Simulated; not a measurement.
# MgCd3Se4: properties of a relaxed candidate, part 2 of 3

This session takes a relaxed cell of MgCd3Se4 and sets out to compute bands, density of states and charges and fit an equation of state.

DFT PBE, scalar-relativistic, plane waves, PAW.

**4. Point at V/V0 = 1.03**

Input file input.yaml:

```yaml
crystal:
  lattice:
    - [5.7488671103, 0.0, 0.0]
    - [0.0, 5.7488671103, 0.0]
    - [0.0, 0.0, 5.7488671103]
  atoms:
    - { symbol: Mg, position: [0.0, 0.0, 0.0] }
    - { symbol: Cd, position: [0.5, 0.0, 0.5] }
    - { symbol: Cd, position: [0.5, 0.5, 0.0] }
    - { symbol: Cd, position: [0.0, 0.5, 0.5] }
    - { symbol: Se, position: [0.0, 0.5, 0.0] }
    - { symbol: Se, position: [0.5, 0.5, 0.5] }
    - { symbol: Se, position: [0.0, 0.0, 0.5] }
    - { symbol: Se, position: [0.5, 0.0, 0.0] }
basis:
  ecutwfc: 420
kpoints:
  mp_grid: { grid: [8, 8, 8] }
hamiltonian:
  xc: pbe
scf:
  occupations: { method: gaussian, width: 0.1 }
output:
  forces: true
  stress: true
  eigenvalues: true
```

On the command line:

```sh
> dft run input.yaml --threads 1 --pin off --max-ram 2560MiB --backend cpu --events-out ev --progress --plain --runs-dir out
```

The program printed (excerpt; [...] marks lines left out):

```text
[...]
SCF converged after 8 iterations
Free energy (F): -48568.732475 eV
[...]
E sigma→0 (E₀):  -48568.729786 eV
Entropy (-TS):   -0.005378 eV (-0.672 meV/atom)
Fermi energy:    9.080067 eV
[...]
--- Forces (eV/Å), atoms counted from 1 ---
  atom   1  Mg    -0.00000000     0.00000000     0.00000000
  atom   2  Cd     0.00000000    -0.00000000     0.00000000
  atom   3  Cd     0.00000000     0.00000000    -0.00000000
[...]
  atom   5  Se    -0.00000000    -0.00000000     0.00000000
  atom   6  Se     0.00000000    -0.00000000    -0.00000000
  atom   7  Se     0.00000000    -0.00000000    -0.00000000
  atom   8  Se    -0.00000000    -0.00000000    -0.00000000
[...]
--- Stress (GPa, compression-positive) ---
       -1.699794       0.000000       0.000000
        0.000000      -1.699794       0.000000
        0.000000       0.000000      -1.699794
  P = ⅓ Tr σ = -1.6998 GPa (-16.998 kbar)
--- Band table (eV; the first three rows and the last of 35) ---
[...]
```

It took 27 s on 1 thread of Arm Neoverse V2, shared host; peak memory 0.66 GiB.

**5. Volume × 0.94**

input.yaml, as its differences from that of step 4:

```diff
@@ -2,5 +2,5 @@
   lattice:
-    - [5.7488671103, 0.0, 0.0]
-    - [0.0, 5.7488671103, 0.0]
-    - [0.0, 0.0, 5.7488671103]
+    - [5.5762959206, 0.0, 0.0]
+    - [0.0, 5.5762959206, 0.0]
+    - [0.0, 0.0, 5.5762959206]
   atoms:
```

On the command line:

```sh
> dft run input.yaml --threads 1 --pin off --max-ram 2560MiB --backend cpu --events-out ev --progress --plain --runs-dir out
```

The program printed (excerpt; [...] marks lines left out):

```text
[...]
SCF converged after 8 iterations
Free energy (F): -48568.624575 eV
[...]
E sigma→0 (E₀):  -48568.622275 eV
Entropy (-TS):   -0.004600 eV (-0.575 meV/atom)
Fermi energy:    10.559364 eV
[...]
--- Forces (eV/Å), atoms counted from 1 ---
  atom   1  Mg    -0.00000000     0.00000000     0.00000000
  atom   2  Cd     0.00000000    -0.00000000    -0.00000000
  atom   3  Cd     0.00000000    -0.00000000     0.00000000
[...]
  atom   5  Se     0.00000000     0.00000000     0.00000000
  atom   6  Se     0.00000000     0.00000000     0.00000000
  atom   7  Se     0.00000000     0.00000000    -0.00000000
  atom   8  Se     0.00000000     0.00000000    -0.00000000
[...]
--- Stress (GPa, compression-positive) ---
        4.292283       0.000000       0.000000
        0.000000       4.292283       0.000000
        0.000000       0.000000       4.292283
  P = ⅓ Tr σ = 4.2923 GPa (42.923 kbar)
--- Band table (eV; the first three rows and the last of 35) ---
[...]
```

Wall time 24 s (1 thread of Arm Neoverse V2, shared host); peak memory 0.63 GiB.

**6. Changed: occupations.method tetrahedron, width left out**

input.yaml, as its differences from that of step 5:

```diff
@@ -21,6 +21,6 @@
 scf:
-  occupations: { method: gaussian, width: 0.1 }
+  occupations: { method: tetrahedron }
 output:
   forces: true
+  eigenvalues: true
   stress: true
-  eigenvalues: true
```

On the command line:

```sh
> dft run input.yaml --threads 1 --pin off --max-ram 2560MiB --backend cpu --events-out ev --progress --plain --runs-dir out
```

The program printed (excerpt; [...] marks lines left out):

```text
Warning: output.forces, output.stress, relax.cell or npt_langevin: where a Kohn–Sham band that disperses or a degenerate level is filled in part under the method tetrahedron, the forces or the stress that this run publishes need not agree with its energy (scf.occupations.method in the [...]
Warning: RAYON_NUM_THREADS=1 ignored (pool sized by the plan → 1); use --threads N
[...]
Pseudopotentials: kind: paw
Pseudopotential: Mg, paw, valence charge 10, recommended cutoff 420 eV (normal), Mg.paw
Pseudopotential: Cd, paw, valence charge 20, recommended cutoff 420 eV (normal), Cd.paw
[...]
  atom   2  Cd     0.00000000    -0.00000000     0.00000000
  atom   3  Cd     0.00000000    -0.00000000     0.00000000
  atom   4  Cd     0.00000000     0.00000000     0.00000000
  atom   5  Se    -0.00000000     0.00000000     0.00000000
  atom   6  Se     0.00000000    -0.00000000     0.00000000
  atom   7  Se    -0.00000000    -0.00000000    -0.00000000
  atom   8  Se    -0.00000000     0.00000000     0.00000000
[...]
--- Stress (GPa, compression-positive) ---
        4.293935       0.000000       0.000000
        0.000000       4.293935       0.000000
        0.000000       0.000000       4.293935
  P = ⅓ Tr σ = 4.2939 GPa (42.939 kbar)
--- Band table (eV; the first three rows and the last of 35) ---
[...]
```

Wall time 24 s (1 thread of Arm Neoverse V2, shared host); peak memory 0.62 GiB.

```
    run     ending        energy change  pressure (GPa)  gap (eV)  force (eV/Å)  cycles  time
 step 5  converged                    0             4.3      0.00          0.00       8  24 s
variant  converged  +0.1 meV/atom (σ→0)             4.3      0.00          0.00       8  24 s
```

Changing the smearing leaves the energy as it was (+0.1 meV/atom).

**7. The cell scaled to 1.06 of its volume**

input.yaml, as its differences from that of step 5:

```diff
@@ -2,5 +2,5 @@
   lattice:
-    - [5.5762959206, 0.0, 0.0]
-    - [0.0, 5.5762959206, 0.0]
-    - [0.0, 0.0, 5.5762959206]
+    - [5.8041480699, 0.0, 0.0]
+    - [0.0, 5.8041480699, 0.0]
+    - [0.0, 0.0, 5.8041480699]
   atoms:
@@ -26 +26,5 @@
   eigenvalues: true
+  write_density: true
+  write_potential: true
+  elf: true
+  volumetric_format: npy
```

On the command line:

```sh
> dft run input.yaml --threads 1 --pin off --max-ram 2560MiB --backend cpu --events-out ev --progress --plain --runs-dir out
```

The program printed:

```text
Warning: RAYON_NUM_THREADS=1 ignored (pool sized by the plan → 1); use --threads N
Engine: dft, aarch64-unknown-linux-gnu
Pseudopotentials: kind: paw
Pseudopotential: Mg, paw, valence charge 10, recommended cutoff 420 eV (normal), Mg.paw
Pseudopotential: Cd, paw, valence charge 20, recommended cutoff 420 eV (normal), Cd.paw
Pseudopotential: Se, paw, valence charge 16, recommended cutoff 420 eV (normal), Se.paw
Functional definition: PBE
  parameter kappa = 0.804
  parameter beta = 0.06672455060314922
  exchange = pbe_x(kappa = kappa, mu = beta*pi^2/3)
  correlation = pbe_c(beta = beta)
Crystal: 8 atoms, lattice volume = 195.531 Å³
Basis set: ecut = 420 eV, 3887 PW (Γ), exchange–correlation on 80×80×80 points (8 copies of the dense FFT grid, shifted against one another)
Bands: 81, of which v1, the nominal top of the filled ones, is band 67 counted from 1 (66 counted from 0)
Symmetry: 48 space group operations
Space group: Pm-3m (ITA 221), of the structure as read, at distance tolerance 5.8e-5 Å
k-points: 35 of 512
Non-local potential: Mg, projectors of the file, l = 0: 3, l = 1: 2, l = 2: 1
Non-local potential: Cd, projectors of the file, l = 0: 3, l = 1: 2, l = 2: 2, l = 3: 1
Non-local potential: Se, projectors of the file, l = 0: 2, l = 1: 2, l = 2: 3, l = 3: 1
PAW form: soft (Blöchl's): semilocal exchange-correlation on the pseudo side does not see the compensation charge
PAW one-centre angular grid: Mg, 110 points (default); XC on 64 Gauss nodes
PAW one-centre angular grid: Cd, 590 points (default); XC on 64 Gauss nodes
PAW one-centre angular grid: Se, 590 points (default); XC on 64 Gauss nodes
Initial density: superposition of atomic densities (neutral atoms: chi_scale 0, normalization atom), corrected by the library's trained network
Initial wavefunctions: pseudopotential atomic-orbital guess
Functional: x = pbe(κ = 0.804, μ = 0.2195149727645171), c = pbe(β = 0.06672455060314922)
SCF iter   1: F=—  HF=-48568.647664 eV  |F-HF|=—  |Δ(HF+E_count)|=         —  Δρ=9.12e-4  dr2=2.74e-3  ethr=1.77e-3  ⟨swp⟩=5.5  Hψ=9582  notcnv=0  defer=30
preconditioner: auto → Kerker (q_TF=auto, 2.562 Å⁻¹)  [metal: Δε(μ)=0.069 eV  Ē_g=11.446 eV  σ=0.100 eV  W_gap=0.37  n_scr=56 (ndim 8)  ℏωp=20.9 eV  f_vac=0.032  D(μ)=1.10/eV (n_scr^D=0)]
SCF iter   2: F=—  HF=-48568.648968 eV  |F-HF|=—  |Δ(HF+E_count)|=   1.30e-3  Δρ=5.43e-4  dr2=1.11e-3  ethr=2.05e-6  ⟨swp⟩=2.1  Hψ=4400  notcnv=0  defer=38
SCF iter   3: F=—  HF=-48568.649047 eV  |F-HF|=—  |Δ(HF+E_count)|=   7.95e-5  Δρ=2.21e-4  dr2=1.87e-4  ethr=8.31e-7  ⟨swp⟩=2.0  Hψ=4401  notcnv=0  defer=38
SCF iter   4: F=—  HF=-48568.649043 eV  |F-HF|=—  |Δ(HF+E_count)|=   4.46e-6  Δρ=1.13e-4  dr2=6.89e-5  ethr=1.40e-7  ⟨swp⟩=2.0  Hψ=4425  notcnv=0  defer=38
SCF iter   5: F=—  HF=-48568.648804 eV  |F-HF|=—  |Δ(HF+E_count)|=   2.39e-4  Δρ=4.76e-5  dr2=1.41e-5  ethr=5.14e-8  ⟨swp⟩=2.0  Hψ=4422  notcnv=0  defer=38
SCF iter   6: F=—  HF=-48568.648800 eV  |F-HF|=—  |Δ(HF+E_count)|=   4.38e-6  Δρ=2.68e-5  dr2=4.23e-6  ethr=1.05e-8  ⟨swp⟩=2.0  Hψ=4424  notcnv=0  defer=38
SCF iter   7: F=—  HF=-48568.648799 eV  |F-HF|=—  |Δ(HF+E_count)|=   1.01e-6  Δρ=1.22e-5  dr2=8.98e-7  ethr=3.15e-9  ⟨swp⟩=2.0  Hψ=4419  notcnv=0  defer=38
SCF iter   8: F=-48568.648799 eV  HF=-48568.648799 eV  |F-HF|=4.34e-8  |Δ(HF+E_count)|=   2.38e-7  Δρ=4.97e-6  dr2=9.93e-8  ethr=7.46e-11  ⟨swp⟩=10.7  Hψ=21058  notcnv=0
SCF 1 converged in 8 iterations: F = -48568.648799 eV  dr2 = 9.93e-8
SCF converged after 8 iterations
Free energy (F): -48568.648799 eV
Harris-Foulkes:  -48568.648799 eV  (|F-HF|=4.34e-8)
Internal energy: -48568.643245 eV  (E = F + TS)
E sigma→0 (E₀):  -48568.646022 eV
Entropy (-TS):   -0.005553 eV (-0.694 meV/atom)
Fermi energy:    8.647164 eV
--- Per-component energies (eV) ---
  E_band       = -3243.020615
  E_kinetic    = 2059.661863
  E_local      = -21253.203171  (includes V_loc(G=0)·N_el)
  E_nonlocal   = -2185.497212
  E_hartree    = 10003.431189
  E_xc         = -973.264295
  E_vxc        = -1091.343700  (∫ρ·V_xc dr)
  E_paw        = -20191.188749  (= ΣΔE_a)
  E_vpaw       = -779.499766  (= ΣTr[D̂ρ^β])
  E_aug_tail   = -0.002280  (compensation charges beyond the density's cutoff)
  E_ewald      = -16028.580592
  E_smearing   = -0.005553  (= −TS)
  E_closure    = 0.000000  (closes the sum)
  Σ components = -48568.648799   (vs F -48568.648799, Δ=0.00e0)
--- Forces (eV/Å), atoms counted from 1 ---
  atom   1  Mg    -0.00000000     0.00000000     0.00000000
  atom   2  Cd     0.00000000    -0.00000000     0.00000000
  atom   3  Cd     0.00000000    -0.00000000     0.00000000
  atom   4  Cd     0.00000000     0.00000000     0.00000000
  atom   5  Se     0.00000000    -0.00000000     0.00000000
  atom   6  Se     0.00000000     0.00000000     0.00000000
  atom   7  Se    -0.00000000     0.00000000    -0.00000000
  atom   8  Se    -0.00000000     0.00000000    -0.00000000
  max |Σ_I F_I| component: 1.38e-28 eV/Å
--- Stress (GPa, compression-positive) ---
       -3.106065       0.000000       0.000000
        0.000000      -3.106065       0.000000
        0.000000       0.000000      -3.106065
  P = ⅓ Tr σ = -3.1061 GPa (-31.061 kbar)
--- Band table (eV; the first three rows and the last of 35) ---
  k-point 0: bands = ["-93.2468", "-93.2468", "-93.2468", "-67.4818", "-54.3169", "-54.3169", "-54.3169", "-54.3168", "-54.3168", "-54.3168", "-54.3164", "-54.3164", "-54.3164", "-38.0320", "-38.0320", "-38.0294", "-38.0294", "-38.0294", "-37.9884", "-37.9884", "-37.9882", "-37.9856", "-37.9856", "-37.9856", "-37.9561", "-37.9561", "-37.9561", "-37.9558", "-37.9558", "-37.9558", "-37.9494", "-37.9493", "-37.9493", "-34.2347", "-34.2347", "-34.2347", "-4.0031", "-3.3134", "-3.1956", "-3.1956", "0.7388", "0.7388", "0.7388", "0.8075", "0.8075", "0.8497", "0.8646", "0.8646", "0.8646", "0.9657", "0.9657", "0.9657", "1.1937", "1.1937", "1.4055", "4.7971", "4.7971", "4.7971", "6.7260", "6.7260", "6.7260", "6.7672", "6.7672", "6.7672", "8.1158", "8.1158", "8.1158", "8.2089", "8.2089", "8.5247", "9.7351", "13.7098", "13.7098", "13.7098", "16.8909", "16.8909", "16.8909", "18.1428", "18.1428", "18.1428", "18.2479"]
  k-point 1: bands = ["-93.2468", "-93.2468", "-93.2468", "-67.4818", "-54.3169", "-54.3169", "-54.3169", "-54.3168", "-54.3168", "-54.3168", "-54.3164", "-54.3164", "-54.3164", "-38.0320", "-38.0320", "-38.0294", "-38.0294", "-38.0294", "-37.9884", "-37.9884", "-37.9882", "-37.9856", "-37.9856", "-37.9856", "-37.9561", "-37.9561", "-37.9561", "-37.9558", "-37.9558", "-37.9558", "-37.9494", "-37.9493", "-37.9492", "-34.2347", "-34.2347", "-34.2347", "-3.9690", "-3.3105", "-3.2102", "-3.1802", "0.7402", "0.7442", "0.7442", "0.7885", "0.8066", "0.8368", "0.8623", "0.8623", "0.8632", "0.9542", "0.9542", "0.9658", "1.1423", "1.1656", "1.3618", "4.8596", "4.8596", "4.8917", "6.4552", "6.5664", "6.6474", "6.6474", "6.7996", "6.7996", "7.5115", "8.0604", "8.0604", "8.5025", "8.6989", "9.2047", "10.0728", "13.7628", "13.8773", "13.8773", "16.5270", "16.8053", "16.8053", "17.0205", "17.7487", "17.9370", "17.9621"]
  k-point 2: bands = ["-93.2468", "-93.2468", "-93.2468", "-67.4818", "-54.3169", "-54.3169", "-54.3169", "-54.3168", "-54.3168", "-54.3168", "-54.3164", "-54.3164", "-54.3164", "-38.0320", "-38.0320", "-38.0294", "-38.0294", "-38.0294", "-37.9884", "-37.9883", "-37.9882", "-37.9856", "-37.9856", "-37.9856", "-37.9561", "-37.9560", "-37.9560", "-37.9558", "-37.9558", "-37.9558", "-37.9494", "-37.9493", "-37.9492", "-34.2347", "-34.2347", "-34.2347", "-3.8730", "-3.3315", "-3.2308", "-3.1420", "0.7419", "0.7437", "0.7603", "0.7603", "0.7832", "0.8163", "0.8564", "0.8564", "0.8598", "0.9239", "0.9239", "0.9658", "0.9841", "1.1073", "1.3084", "5.0398", "5.0398", "5.1251", "6.0726", "6.2353", "6.3943", "6.3943", "6.8439", "6.9377", "6.9377", "7.9048", "7.9048", "9.1897", "9.7020", "10.1440", "10.8604", "13.9181", "14.3436", "14.3436", "15.4839", "15.8994", "16.5119", "16.6099", "16.7301", "16.7301", "16.8152"]
  k-point 34: bands = ["-93.2468", "-93.2468", "-93.2468", "-67.4818", "-54.3170", "-54.3170", "-54.3170", "-54.3168", "-54.3167", "-54.3167", "-54.3167", "-54.3163", "-54.3163", "-38.0319", "-38.0319", "-38.0294", "-38.0294", "-38.0294", "-37.9883", "-37.9883", "-37.9883", "-37.9857", "-37.9856", "-37.9856", "-37.9560", "-37.9560", "-37.9560", "-37.9559", "-37.9559", "-37.9559", "-37.9493", "-37.9493", "-37.9493", "-34.2346", "-34.2346", "-34.2346", "-3.2175", "-3.1785", "-3.1785", "-3.1785", "0.5856", "0.5856", "0.5856", "0.5991", "0.5991", "0.5991", "0.6954", "0.7655", "0.7655", "0.7655", "0.8761", "0.8761", "0.9200", "0.9200", "0.9200", "3.7844", "3.7844", "3.7844", "4.5079", "7.8711", "7.8711", "8.5586", "8.5586", "8.5586", "8.6189", "8.6189", "8.6189", "11.6800", "11.7303", "11.7303", "11.7303", "13.9184", "13.9184", "13.9274", "13.9274", "13.9274", "14.0230", "14.0230", "14.0230", "14.2925", "14.2925"]
```

Run time: 37 s. Hardware: 1 thread of Arm Neoverse V2, shared host; peak memory 0.66 GiB.

Density in a lattice plane of the grid's cell (edges 5.80 and 5.80 Å, at 0.000 of the third edge), which holds Mg and Cd and Se.

Values in e/Å³, 12 rows by 12 columns:
```
 6.11  1.06  0.09  0.16  0.45  2.16  7.90  2.16  0.45  0.16  0.09  1.06
 0.12  0.09  0.06  0.08  0.19  0.44  0.62  0.44  0.19  0.08  0.06  0.09
 0.21  0.16  0.08  0.06  0.10  0.18  0.24  0.18  0.10  0.06  0.08  0.16
 0.64  0.45  0.19  0.10  0.13  0.38  0.68  0.38  0.13  0.10  0.19  0.45
 7.92  2.16  0.44  0.18  0.38  4.01 10.33  4.01  0.38  0.18  0.44  2.16
45.31  7.90  0.62  0.24  0.68 10.33 26.58 10.33  0.68  0.24  0.62  7.90
 7.92  2.16  0.44  0.18  0.38  4.01 10.33  4.01  0.38  0.18  0.44  2.16
 0.64  0.45  0.19  0.10  0.13  0.38  0.68  0.38  0.13  0.10  0.19  0.45
 0.21  0.16  0.08  0.06  0.10  0.18  0.24  0.18  0.10  0.06  0.08  0.16
 0.12  0.09  0.06  0.08  0.19  0.44  0.62  0.44  0.19  0.08  0.06  0.09
 6.11  1.06  0.09  0.16  0.45  2.16  7.90  2.16  0.45  0.16  0.09  1.06
31.44  6.11  0.12  0.21  0.64  7.92 45.31  7.92  0.64  0.21  0.12  6.11
```
Columns run along the first of these edges and rows up along the second, over one cell in 12 and 12 even steps from the bottom left corner. Atoms in the plane (fractional): Mg at (0.00, 0.00), Cd at (0.50, 0.50), Se at (0.00, 0.50), Se at (0.50, 0.00).

ELF in the same plane.

Values, 12 rows by 12 columns:
```
0.41 0.25 0.05 0.63 0.80 0.74 0.54 0.74 0.80 0.63 0.05 0.25
0.02 0.05 0.11 0.26 0.63 0.76 0.78 0.76 0.63 0.26 0.11 0.05
0.73 0.63 0.26 0.09 0.19 0.30 0.33 0.30 0.19 0.09 0.26 0.63
0.83 0.80 0.63 0.19 0.12 0.18 0.24 0.18 0.12 0.19 0.63 0.80
0.56 0.74 0.76 0.30 0.18 0.45 0.61 0.45 0.18 0.30 0.76 0.74
0.10 0.54 0.78 0.33 0.24 0.61 0.92 0.61 0.24 0.33 0.78 0.54
0.56 0.74 0.76 0.30 0.18 0.45 0.61 0.45 0.18 0.30 0.76 0.74
0.83 0.80 0.63 0.19 0.12 0.18 0.24 0.18 0.12 0.19 0.63 0.80
0.73 0.63 0.26 0.09 0.19 0.30 0.33 0.30 0.19 0.09 0.26 0.63
0.02 0.05 0.11 0.26 0.63 0.76 0.78 0.76 0.63 0.26 0.11 0.05
0.41 0.25 0.05 0.63 0.80 0.74 0.54 0.74 0.80 0.63 0.05 0.25
0.18 0.41 0.02 0.73 0.83 0.56 0.10 0.56 0.83 0.73 0.02 0.41
```
Columns run along the first of these edges and rows up along the second, over one cell in 12 and 12 even steps from the bottom left corner. Atoms in the plane (fractional): Mg at (0.00, 0.00), Cd at (0.50, 0.50), Se at (0.00, 0.50), Se at (0.50, 0.00).

Both are smooth fields of the valence electrons: close to the nuclei they are not physical.

Maxima of ELF outside the ion cores: 0.83 in the shell around Se, 1.0 Å from Se.

**8. The same system, input altered**

input.yaml, as its differences from that of step 7:

```diff
@@ -20,11 +20,9 @@
   xc: pbe
+  hubbard: { sites: [{ species: Cd, l: p, u_eff: 40.0 }] }
 scf:
   occupations: { method: gaussian, width: 0.1 }
+  max_iter: 100
 output:
   forces: true
+  eigenvalues: true
   stress: true
-  eigenvalues: true
-  write_density: true
-  write_potential: true
-  elf: true
-  volumetric_format: npy
```

On the command line:

```sh
> dft run input.yaml --threads 1 --pin off --max-ram 2560MiB --backend cpu --events-out ev --progress --plain --runs-dir out
```

The program printed (excerpt; [...] marks lines left out):

```text
Warning: RAYON_NUM_THREADS=1 ignored (pool sized by the plan → 1); use --threads N
Mg: projections on atomic orbitals take those of the free atom [He] 2s2 2p6 3s2, of charge +0.00 (hamiltonian.pseudopotentials.projection_atoms); the dataset's partial waves leave at most 2.0e-8 of an orbital's norm unspanned inside its sphere
[...]
  atom   5  Se     0.00000000     0.00000000     0.00000000
  atom   6  Se     0.00000000    -0.00000000     0.00000000
  atom   7  Se     0.00000000     0.00000000     0.00000000
  atom   8  Se    -0.00000000    -0.00000000    -0.00000000
[...]
--- Stress (GPa, compression-positive) ---
       21.077471       0.000000      -0.000000
        0.000000      21.077471       0.000000
        0.000000       0.000000      21.077471
  P = ⅓ Tr σ = 21.0775 GPa (210.775 kbar)
--- Band table (eV; the first three rows and the last of 35) ---
[...]
Occupation matrices written to <dir>
```

Run time: 43 s. Hardware: 1 thread of Arm Neoverse V2, shared host; peak memory 0.95 GiB.

**9. Can this result be trusted?**

The program finished normally, with warnings (filled band counts differ across k points). It gives a pressure of 21 GPa, far from the sound run.

In the input, hamiltonian.hubbard.sites is [{species: Cd, l: p, u_eff: 40.0}]. A U of this value distorts the shell's occupations and the levels near the Fermi energy.

To undo it: delete hamiltonian.hubbard.sites.

```
    run     ending                                        energy change  pressure (GPa)  gap (eV)  force (eV/Å)  cycles  time
 step 7  converged                                                    0            -3.1      0.00          0.00       8  37 s
altered  converged  +4.01 eV/atom (U changed: no physical gain or loss)            21.1      0.00          0.00      10  43 s
```

Changing the Hubbard U moves the energy by +4.01 eV/atom, and the pressure goes from -3.1 to 21.1 GPa. The U term adds an energy of its own, so the shift says nothing about which run is better.

**10. Volume × 0.91**

input.yaml, as its differences from that of step 7:

```diff
@@ -2,5 +2,5 @@
   lattice:
-    - [5.8041480699, 0.0, 0.0]
-    - [0.0, 5.8041480699, 0.0]
-    - [0.0, 0.0, 5.8041480699]
+    - [5.516331102, 0.0, 0.0]
+    - [0.0, 5.516331102, 0.0]
+    - [0.0, 0.0, 5.516331102]
   atoms:
@@ -26,5 +26 @@
   eigenvalues: true
-  write_density: true
-  write_potential: true
-  elf: true
-  volumetric_format: npy
```

On the command line:

```sh
> dft run input.yaml --threads 1 --pin off --max-ram 2560MiB --backend cpu --events-out ev --progress --plain --runs-dir out
```

The program printed (excerpt; [...] marks lines left out):

```text
Warning: RAYON_NUM_THREADS=1 ignored (pool sized by the plan → 1); use --threads N
[...]
Pseudopotentials: kind: paw
Pseudopotential: Mg, paw, valence charge 10, recommended cutoff 420 eV (normal), Mg.paw
Pseudopotential: Cd, paw, valence charge 20, recommended cutoff 420 eV (normal), Cd.paw
Pseudopotential: Se, paw, valence charge 16, recommended cutoff 420 eV (normal), Se.paw
Functional definition: PBE
[...]
Crystal: 8 atoms, lattice volume = 167.861 Å³
[...]
  atom   5  Se     0.00000000     0.00000000     0.00000000
  atom   6  Se     0.00000000     0.00000000     0.00000000
  atom   7  Se     0.00000000     0.00000000    -0.00000000
  atom   8  Se     0.00000000    -0.00000000     0.00000000
[...]
--- Stress (GPa, compression-positive) ---
        7.078629       0.000000       0.000000
        0.000000       7.078629       0.000000
        0.000000       0.000000       7.078629
  P = ⅓ Tr σ = 7.0786 GPa (70.786 kbar)
--- Band table (eV; the first three rows and the last of 35) ---
[...]
```

Run time: 23 s. Hardware: 1 thread of Arm Neoverse V2, shared host; peak memory 0.63 GiB.

(Continued in part 3 of 3.)
